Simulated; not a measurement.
# BaAu2: energy and pressure over a range of volumes

How stiff is BaAu2, and at what volume does the pressure vanish? The cell is scaled evenly, atoms carried along, and solved with LAPW, PAW and all-electron datasets made for the crystal.

Method: DFT PBEsol, scalar-relativistic.

**1. The system as given**

Symmetry: P6/mmm, No. 191, hexagonal system. Conventional cell: a = 4.804 Å, b = 4.804 Å, c = 4.119 Å, α = 90.00°, β = 90.00°, γ = 120.00°. Ba (site symmetry 6/mmm) has 12 Au at 3.45 Å as nearest neighbours. Around Au (site symmetry -6m2) lie 3 Au at 2.77 Å.

As a file:

```xyz
3
Lattice="4.8040 0.0000 0.0000 -2.4020 4.1604 0.0000 0.0000 0.0000 4.1190" Properties=species:S:1:pos:R:3 pbc="T T T"
Ba    0.0000    0.0000    0.0000
Au    0.0000    2.7736    2.0595
Au    2.4020    1.3868    2.0595
```

Atoms are numbered in the order of the input: Ba1, Au2, Au3.

**2. Volume × 0.94, LAPW**

File input.yaml:

```yaml
crystal:
  lattice:
    - [4.7059333461, 0.0, 0.0]
    - [-2.352966673, 4.0754578263, 0.0]
    - [0.0, 0.0, 4.0349151818]
  atoms:
    - { symbol: Ba, position: [0.0, 0.0, 0.0] }
    - { symbol: Au, position: [0.3333333333, 0.6666666667, 0.5] }
    - { symbol: Au, position: [0.6666666667, 0.3333333333, 0.5] }
kpoints:
  mp_grid: { grid: [9, 9, 9] }
  band_path:
    path:
      - [0.0, 0.0, 0.0]
      - [0.5, 0.0, 0.0]
      - [0.3333333333, 0.3333333333, 0.0]
      - [0.0, 0.0, 0.0]
      - [0.0, 0.0, 0.5]
      - [0.5, 0.0, 0.5]
      - [0.3333333333, 0.3333333333, 0.5]
      - [0.0, 0.0, 0.5]
      - [0.5, 0.0, 0.5]
    npoints: 5
scf:
  occupations: { method: fermi_dirac, width: 0.03 }
hamiltonian:
  xc: pbesol
  pseudopotentials: { kind: all_electron, lapw: { basis_error: 0.001 } }
output:
  forces: true
  stress: true
  eigenvalues: true
```

Command:

```sh
> dft run input.yaml --threads 1 --pin off --max-ram 4096MiB --backend cpu --events-out ev --progress --plain --runs-dir out
```

Standard output, shortened:

```text
LAPW: plane waves up to 8.646 Å⁻¹, error target 1.0e-3 eV per atom; small_component_spin mean_spin; Ba in spheres of 1.358 Å, 28 of its electrons in bands, Dirac shells []; Au in spheres of 1.358 Å, 43 of its electrons in bands, Dirac shells []
[...]
Pseudopotentials: kind: all_electron
Pseudopotential: Ba, LAPW, valence charge 28, Koelling and Harmon's equation, gaussian nucleus
Pseudopotential: Au, LAPW, valence charge 43, Koelling and Harmon's equation, gaussian nucleus
Functional definition: PBEsol
[...]
Crystal: 3 atoms, lattice volume = 77.385 Å³
Basis set: ecut = 284.8024128372054 eV, 851 PW (Γ), exchange–correlation at level 2
Bands: 69, of which v1, the nominal top of the filled ones, is band 57 counted from 1 (56 counted from 0)
Symmetry: 24 space group operations
Space group: P6/mmm (ITA 191), of the structure as read, at distance tolerance 4.3e-5 Å
k-points: 60 of 729
[...]
SCF iter   1: F=—  HF=-1255453.908387 eV  |F-HF|=—  |Δ(HF+E_count)|=         —  Δρ=3.13e-2  dr2=1.32e0  ethr=1.16e-3  ⟨swp⟩=2.0  Hψ=25505  notcnv=0
[...]
SCF iter   8: F=-1255452.734818 eV  HF=-1255452.734818 eV  |F-HF|=2.10e-9  |Δ(HF+E_count)|=   6.71e-8  Δρ=2.40e-6  dr2=3.27e-9  ethr=9.06e-11  ⟨swp⟩=3.0  Hψ=12275  notcnv=0
[...]
NSCF: frozen V_eff on 41 k-points
SCF converged after 8 iterations
Free energy (F): -1255452.734818 eV
[...]
E sigma→0 (E₀):  -1255452.733650 eV
Entropy (-TS):   -0.002335 eV (-0.778 meV/atom)
Fermi energy:    17.318954 eV
[...]
--- Forces (eV/Å), atoms counted from 1 ---
  atom   1  Ba    -0.00000000     0.00000000     0.00000000
  atom   2  Au     0.00000000     0.00000000    -0.00000000
  atom   3  Au    -0.00000000    -0.00000000     0.00000000
[...]
--- Stress (GPa, compression-positive) ---
        3.912905      -0.000000       0.000000
        0.000000       3.912905       0.000000
        0.000000       0.000000       2.576438
  P = ⅓ Tr σ = 3.4674 GPa (34.674 kbar)
--- Band table (eV; the first three rows and the last of 60) ---
[...]
```

Run time: 1.9 min. Hardware: 1 thread of Arm Neoverse V1, shared host; peak memory 0.72 GiB.

This run gives: pressure 3.47 GPa; no gap.

**3. Volume × 0.94, PAW**

File input.yaml:

```yaml
crystal:
  lattice:
    - [4.7059333461, 0.0, 0.0]
    - [-2.352966673, 4.0754578263, 0.0]
    - [0.0, 0.0, 4.0349151818]
  atoms:
    - { symbol: Ba, position: [0.0, 0.0, 0.0] }
    - { symbol: Au, position: [0.3333333333, 0.6666666667, 0.5] }
    - { symbol: Au, position: [0.6666666667, 0.3333333333, 0.5] }
kpoints:
  mp_grid: { grid: [9, 9, 9] }
scf:
  occupations: { method: fermi_dirac, width: 0.03 }
hamiltonian:
  xc: pbesol
  pseudopotentials: { kind: paw }
output:
  forces: true
  stress: true
  eigenvalues: true
  efg: { contact_densities: true }
```

Command:

```sh
> dft run input.yaml --threads 1 --pin off --max-ram 4096MiB --backend cpu --events-out ev --progress --plain --runs-dir out
```

Standard output, shortened:

```text
Ba, Au: output.efg is read without spin–orbit coupling, which moves field gradients at and beside such atoms by some per cent and up to a factor of two; PAW files take it under magnetization.noncollinear and magnetization.spin_orbit
[...]
Pseudopotentials: kind: paw
Pseudopotential: Ba, paw, valence charge 10, recommended cutoff 420 eV (normal)
Pseudopotential: Au, paw, valence charge 19, recommended cutoff 420 eV (normal)
[... 1 set-up line as earlier in the session ...]
[...]
Crystal: 3 atoms, lattice volume = 77.385 Å³
Basis set: ecut = 420 eV, 1507 PW (Γ), exchange–correlation on 64×64×54 points (8 copies of the dense FFT grid, shifted against one another)
Bands: 29, of which v1, the nominal top of the filled ones, is band 24 counted from 1 (23 counted from 0)
[... 2 set-up lines as earlier in the session ...]
k-points: 60 of 729
[...]
  atom   1  Ba    -0.00000000     0.00000000     0.00000000
  atom   2  Au     0.00000000     0.00000000     0.00000000
  atom   3  Au     0.00000000    -0.00000000    -0.00000000
[...]
--- Stress (GPa, compression-positive) ---
        3.913405       0.000000       0.000000
        0.000000       3.913405       0.000000
        0.000000       0.000000       2.579851
  P = ⅓ Tr σ = 3.4689 GPa (34.689 kbar)
--- PAW observables at the nuclei: V_zz in 10²¹ V/m², potentials from the cell's mean, atoms counted from 1 ---
  atom   1  Ba V_zz =    +1.094069   η = 0.0000   by run symmetry: allowed
            electrostatic potential = -9629.842536 V   contact ρ = 2062659.588952 e/Å³
  atom   2  Au V_zz =   +25.666508   η = 0.0000   by run symmetry: allowed
            electrostatic potential = -16455.258332 V   contact ρ = 13062499.080171 e/Å³
  atom   3  Au V_zz =   +25.666508   η = 0.0000   by run symmetry: allowed
            electrostatic potential = -16455.258332 V   contact ρ = 13062499.080171 e/Å³
--- Band table (eV; the first three rows and the last of 60) ---
[...]
```

It took 11 s on 1 thread of Arm Neoverse V1, shared host; peak memory 0.46 GiB.

Result: pressure 3.47 GPa; no gap; Vzz Ba1 1.09 (η = 0.00), Au2 25.67 (η = 0.00) (10²¹ V/m²).

**4. Volume × 0.94, crystal datasets**

input.yaml, as its differences from that of step 3:

```diff
@@ -15,3 +15,3 @@
   xc: pbesol
-  pseudopotentials: { kind: paw }
+  pseudopotentials: { kind: all_electron, datasets: crystal }
 output:
```

Command:

```sh
> dft run input.yaml --threads 1 --pin off --max-ram 4096MiB --backend cpu --events-out ev --progress --plain --runs-dir out
```

Standard output, shortened:

```text
[...]
band count auto-derived: 21 (N_el = 32.0; filled up to band 16; 20 by the electrons, moments and atoms)
Ba, Au: output.efg is read without spin–orbit coupling, which moves field gradients at and beside such atoms by some per cent and up to a factor of two; PAW files take it under magnetization.noncollinear and magnetization.spin_orbit
[...]
[... 1 set-up line as earlier in the session ...]
Pseudopotential: Ba, paw, valence charge 10, recommended cutoff 260 eV (normal), Koelling and Harmon's equation, gaussian nucleus
Pseudopotential: Au, paw, valence charge 19, recommended cutoff 260 eV (normal), Koelling and Harmon's equation, gaussian nucleus
[... 1 set-up line as earlier in the session ...]
[...]
Crystal: 3 atoms, lattice volume = 77.385 Å³
Basis set: ecut = 260 eV, 731 PW (Γ), exchange–correlation on 50×50×48 points (8 copies of the dense FFT grid, shifted against one another)
[...]
       -0.000000       0.000000       2.575482
  P = ⅓ Tr σ = 3.4683 GPa (34.683 kbar)
  It holds what live shells' own plane waves past their cutoff add
--- PAW observables at the nuclei: V_zz in 10²¹ V/m², potentials from the cell's mean, atoms counted from 1 ---
  atom   1  Ba V_zz =    +1.088176   η = 0.0000   by run symmetry: allowed
            electrostatic potential = -9627.505275 V   contact ρ = 2062276.977041 e/Å³
  atom   2  Au V_zz =   +26.242059   η = 0.0000   by run symmetry: allowed
            electrostatic potential = -16452.215413 V   contact ρ = 13054476.478034 e/Å³
  atom   3  Au V_zz =   +26.242059   η = 0.0000   by run symmetry: allowed
            electrostatic potential = -16452.215413 V   contact ρ = 13054476.478034 e/Å³
--- Band table (eV; the first three rows and the last of 60) ---
  k-point 0: bands = ["-10.3127", "4.4463", "4.4463", "4.6675", "10.1522", "12.0895", "12.5990", "12.5990", "12.6443", "12.6443", "13.1440", "13.1440", "13.4847", "13.8164", "13.8164", "18.3217", "18.3217", "19.1772", "20.5197"]
[...]
```

Wall time 23 s (1 thread of Arm Neoverse V1, shared host); peak memory 0.76 GiB.

Result: pressure 3.47 GPa; no gap; Vzz Ba1 1.09 (η = 0.00), Au2 26.24 (η = 0.00) (10²¹ V/m²).

**5. Volume × 0.98, LAPW**

File input.yaml:

```yaml
crystal:
  lattice:
    - [4.7717591211, 0.0, 0.0]
    - [-2.3858795605, 4.1324646196, 0.0]
    - [0.0, 0.0, 4.0913548717]
  atoms:
    - { symbol: Ba, position: [0.0, 0.0, 0.0] }
    - { symbol: Au, position: [0.3333333333, 0.6666666667, 0.5] }
    - { symbol: Au, position: [0.6666666667, 0.3333333333, 0.5] }
kpoints:
  mp_grid: { grid: [9, 9, 9] }
  band_path:
    path:
      - [0.0, 0.0, 0.0]
      - [0.5, 0.0, 0.0]
      - [0.3333333333, 0.3333333333, 0.0]
      - [0.0, 0.0, 0.0]
      - [0.0, 0.0, 0.5]
      - [0.5, 0.0, 0.5]
      - [0.3333333333, 0.3333333333, 0.5]
      - [0.0, 0.0, 0.5]
      - [0.5, 0.0, 0.5]
    npoints: 5
scf:
  occupations: { method: fermi_dirac, width: 0.03 }
hamiltonian:
  xc: pbesol
  pseudopotentials: { kind: all_electron, lapw: { basis_error: 0.001 } }
output:
  forces: true
  stress: true
  eigenvalues: true
```

Command:

```sh
> dft run input.yaml --threads 1 --pin off --max-ram 4096MiB --backend cpu --events-out ev --progress --plain --runs-dir out
```

Standard output, shortened:

```text
LAPW: plane waves up to 8.508 Å⁻¹, error target 1.0e-3 eV per atom; small_component_spin mean_spin; Ba in spheres of 1.377 Å, 28 of its electrons in bands, Dirac shells []; Au in spheres of 1.377 Å, 43 of its electrons in bands, Dirac shells []
[...]
[... 4 set-up lines as earlier in the session ...]
[...]
Crystal: 3 atoms, lattice volume = 80.678 Å³
Basis set: ecut = 275.79123152885415 eV, 851 PW (Γ), exchange–correlation at level 2
Bands: 69, of which v1, the nominal top of the filled ones, is band 57 counted from 1 (56 counted from 0)
[... 2 set-up lines as earlier in the session ...]
k-points: 60 of 729
[...]
SCF iter   1: F=—  HF=-1255453.858692 eV  |F-HF|=—  |Δ(HF+E_count)|=         —  Δρ=2.85e-2  dr2=1.13e0  ethr=9.91e-4  ⟨swp⟩=2.0  Hψ=25500  notcnv=0
[...]
SCF iter   8: F=-1255452.774687 eV  HF=-1255452.774687 eV  |F-HF|=1.16e-9  |Δ(HF+E_count)|=   6.57e-8  Δρ=2.81e-6  dr2=6.02e-9  ethr=8.71e-11  ⟨swp⟩=3.0  Hψ=12407  notcnv=0
[...]
NSCF: frozen V_eff on 41 k-points
SCF converged after 8 iterations
Free energy (F): -1255452.774687 eV
[...]
E sigma→0 (E₀):  -1255452.773540 eV
Entropy (-TS):   -0.002292 eV (-0.764 meV/atom)
Fermi energy:    16.460185 eV
[...]
--- Forces (eV/Å), atoms counted from 1 ---
  atom   1  Ba     0.00000000    -0.00000000     0.00000000
  atom   2  Au    -0.00000000     0.00000000    -0.00000000
  atom   3  Au     0.00000000    -0.00000000     0.00000000
[...]
--- Stress (GPa, compression-positive) ---
        0.483864      -0.000000       0.000000
       -0.000000       0.483864      -0.000000
        0.000000      -0.000000       0.637564
  P = ⅓ Tr σ = 0.5351 GPa (5.351 kbar)
--- Band table (eV; the first three rows and the last of 60) ---
[...]
```

It took 1.8 min on 1 thread of Arm Neoverse V1, shared host; peak memory 0.71 GiB.

Read from it: pressure 0.54 GPa; no gap.

**6. Volume × 0.98, PAW**

File input.yaml:

```yaml
crystal:
  lattice:
    - [4.7717591211, 0.0, 0.0]
    - [-2.3858795605, 4.1324646196, 0.0]
    - [0.0, 0.0, 4.0913548717]
  atoms:
    - { symbol: Ba, position: [0.0, 0.0, 0.0] }
    - { symbol: Au, position: [0.3333333333, 0.6666666667, 0.5] }
    - { symbol: Au, position: [0.6666666667, 0.3333333333, 0.5] }
kpoints:
  mp_grid: { grid: [9, 9, 9] }
scf:
  occupations: { method: fermi_dirac, width: 0.03 }
hamiltonian:
  xc: pbesol
  pseudopotentials: { kind: paw }
output:
  forces: true
  stress: true
  eigenvalues: true
  efg: { contact_densities: true }
```

Command:

```sh
> dft run input.yaml --threads 1 --pin off --max-ram 4096MiB --backend cpu --events-out ev --progress --plain --runs-dir out
```

Standard output, shortened:

```text
Ba, Au: output.efg is read without spin–orbit coupling, which moves field gradients at and beside such atoms by some per cent and up to a factor of two; PAW files take it under magnetization.noncollinear and magnetization.spin_orbit
[...]
[... 4 set-up lines as earlier in the session ...]
[...]
Crystal: 3 atoms, lattice volume = 80.678 Å³
Basis set: ecut = 420 eV, 1579 PW (Γ), exchange–correlation on 64×64×60 points (8 copies of the dense FFT grid, shifted against one another)
Bands: 29, of which v1, the nominal top of the filled ones, is band 24 counted from 1 (23 counted from 0)
[... 2 set-up lines as earlier in the session ...]
k-points: 60 of 729
[...]
  atom   1  Ba    -0.00000000    -0.00000000     0.00000000
  atom   2  Au     0.00000000     0.00000000     0.00000000
  atom   3  Au     0.00000000    -0.00000000    -0.00000000
[...]
--- Stress (GPa, compression-positive) ---
        0.484799      -0.000000       0.000000
       -0.000000       0.484799       0.000000
        0.000000       0.000000       0.640727
  P = ⅓ Tr σ = 0.5368 GPa (5.368 kbar)
--- PAW observables at the nuclei: V_zz in 10²¹ V/m², potentials from the cell's mean, atoms counted from 1 ---
  atom   1  Ba V_zz =    +0.827659   η = 0.0000   by run symmetry: allowed
            electrostatic potential = -9628.842557 V   contact ρ = 2062657.393433 e/Å³
  atom   2  Au V_zz =   +23.963183   η = 0.0000   by run symmetry: allowed
            electrostatic potential = -16454.483455 V   contact ρ = 13062481.645891 e/Å³
  atom   3  Au V_zz =   +23.963183   η = 0.0000   by run symmetry: allowed
            electrostatic potential = -16454.483455 V   contact ρ = 13062481.645891 e/Å³
--- Band table (eV; the first three rows and the last of 60) ---
[...]
```

It took 12 s on 1 thread of Arm Neoverse V1, shared host; peak memory 0.47 GiB.

In short: pressure 0.54 GPa; no gap; Vzz Ba1 0.83 (η = 0.00), Au2 23.96 (η = 0.00) (10²¹ V/m²).

**7. Volume × 0.98, crystal datasets**

input.yaml, as its differences from that of step 6:

```diff
@@ -15,3 +15,3 @@
   xc: pbesol
-  pseudopotentials: { kind: paw }
+  pseudopotentials: { kind: all_electron, datasets: crystal }
 output:
```

Command:

```sh
> dft run input.yaml --threads 1 --pin off --max-ram 4096MiB --backend cpu --events-out ev --progress --plain --runs-dir out
```

Standard output, shortened:

```text
[...]
band count auto-derived: 21 (N_el = 32.0; filled up to band 16; 20 by the electrons, moments and atoms)
Ba, Au: output.efg is read without spin–orbit coupling, which moves field gradients at and beside such atoms by some per cent and up to a factor of two; PAW files take it under magnetization.noncollinear and magnetization.spin_orbit
[...]
[... 4 set-up lines as earlier in the session ...]
[...]
Crystal: 3 atoms, lattice volume = 80.678 Å³
Basis set: ecut = 260 eV, 803 PW (Γ), exchange–correlation on 54×54×48 points (8 copies of the dense FFT grid, shifted against one another)
[...]
        0.000000      -0.000000       0.636424
  P = ⅓ Tr σ = 0.5355 GPa (5.355 kbar)
  It holds what live shells' own plane waves past their cutoff add
--- PAW observables at the nuclei: V_zz in 10²¹ V/m², potentials from the cell's mean, atoms counted from 1 ---
  atom   1  Ba V_zz =    +0.817578   η = 0.0000   by run symmetry: allowed
            electrostatic potential = -9626.520425 V   contact ρ = 2062274.826694 e/Å³
  atom   2  Au V_zz =   +24.495136   η = 0.0000   by run symmetry: allowed
            electrostatic potential = -16451.449094 V   contact ρ = 13054459.346356 e/Å³
  atom   3  Au V_zz =   +24.495136   η = 0.0000   by run symmetry: allowed
            electrostatic potential = -16451.449094 V   contact ρ = 13054459.346356 e/Å³
--- Band table (eV; the first three rows and the last of 60) ---
  k-point 0: bands = ["-11.2480", "3.5351", "3.5351", "3.7266", "9.5116", "11.4348", "11.9110", "11.9110", "11.9506", "11.9506", "12.4049", "12.4049", "12.7391", "13.0464", "13.0464", "17.5058", "17.5058", "18.3180", "19.4912"]
[...]
```

Run time: 24 s. Hardware: 1 thread of Arm Neoverse V1, shared host; peak memory 0.77 GiB.

Read from it: pressure 0.54 GPa; no gap; Vzz Ba1 0.82 (η = 0.00), Au2 24.50 (η = 0.00) (10²¹ V/m²).

**8. Volume × 1.01, LAPW**

File input.yaml:

```yaml
crystal:
  lattice:
    - [4.8199619706, 0.0, 0.0]
    - [-2.4099809853, 4.1742095119, 0.0]
    - [0.0, 0.0, 4.1326844859]
  atoms:
    - { symbol: Ba, position: [0.0, 0.0, 0.0] }
    - { symbol: Au, position: [0.3333333333, 0.6666666667, 0.5] }
    - { symbol: Au, position: [0.6666666667, 0.3333333333, 0.5] }
kpoints:
  mp_grid: { grid: [9, 9, 9] }
  band_path:
    path:
      - [0.0, 0.0, 0.0]
      - [0.5, 0.0, 0.0]
      - [0.3333333333, 0.3333333333, 0.0]
      - [0.0, 0.0, 0.0]
      - [0.0, 0.0, 0.5]
      - [0.5, 0.0, 0.5]
      - [0.3333333333, 0.3333333333, 0.5]
      - [0.0, 0.0, 0.5]
      - [0.5, 0.0, 0.5]
    npoints: 5
scf:
  occupations: { method: fermi_dirac, width: 0.03 }
hamiltonian:
  xc: pbesol
  pseudopotentials: { kind: all_electron, lapw: { basis_error: 0.001 } }
output:
  forces: true
  stress: true
  eigenvalues: true
```

Command:

```sh
> dft run input.yaml --threads 1 --pin off --max-ram 4096MiB --backend cpu --events-out ev --progress --plain --runs-dir out
```

Standard output, shortened:

```text
LAPW: plane waves up to 8.410 Å⁻¹, error target 1.0e-3 eV per atom; small_component_spin mean_spin; Ba in spheres of 1.391 Å, 28 of its electrons in bands, Dirac shells []; Au in spheres of 1.391 Å, 43 of its electrons in bands, Dirac shells []
[...]
[... 4 set-up lines as earlier in the session ...]
[...]
Crystal: 3 atoms, lattice volume = 83.148 Å³
Basis set: ecut = 269.45398210407814 eV, 851 PW (Γ), exchange–correlation at level 2
Bands: 69, of which v1, the nominal top of the filled ones, is band 57 counted from 1 (56 counted from 0)
[... 1 set-up line as earlier in the session ...]
Space group: P6/mmm (ITA 191), of the structure as read, at distance tolerance 4.4e-5 Å
k-points: 60 of 729
[...]
SCF iter   1: F=—  HF=-1255453.787177 eV  |F-HF|=—  |Δ(HF+E_count)|=         —  Δρ=2.65e-2  dr2=9.99e-1  ethr=8.75e-4  ⟨swp⟩=2.0  Hψ=25500  notcnv=0
[...]
SCF iter   8: F=-1255452.768843 eV  HF=-1255452.768843 eV  |F-HF|=1.14e-8  |Δ(HF+E_count)|=   1.42e-7  Δρ=3.34e-6  dr2=1.55e-8  ethr=1.46e-10  ⟨swp⟩=2.4  Hψ=12152  notcnv=0
[...]
NSCF: frozen V_eff on 41 k-points
SCF converged after 8 iterations
Free energy (F): -1255452.768843 eV
[...]
E sigma→0 (E₀):  -1255452.767654 eV
Entropy (-TS):   -0.002379 eV (-0.793 meV/atom)
Fermi energy:    15.862861 eV
[...]
--- Forces (eV/Å), atoms counted from 1 ---
  atom   1  Ba    -0.00000000    -0.00000000     0.00000000
  atom   2  Au    -0.00000000    -0.00000000     0.00000000
  atom   3  Au    -0.00000000     0.00000000     0.00000000
[...]
--- Stress (GPa, compression-positive) ---
       -1.571465      -0.000000       0.000000
       -0.000000      -1.571465       0.000000
        0.000000       0.000000      -0.562250
  P = ⅓ Tr σ = -1.2351 GPa (-12.351 kbar)
--- Band table (eV; the first three rows and the last of 60) ---
[...]
```

It took 1.8 min on 1 thread of Arm Neoverse V1, shared host; peak memory 0.71 GiB.

This run gives: pressure -1.24 GPa; no gap.

(Part 1 of 2 ends here.)
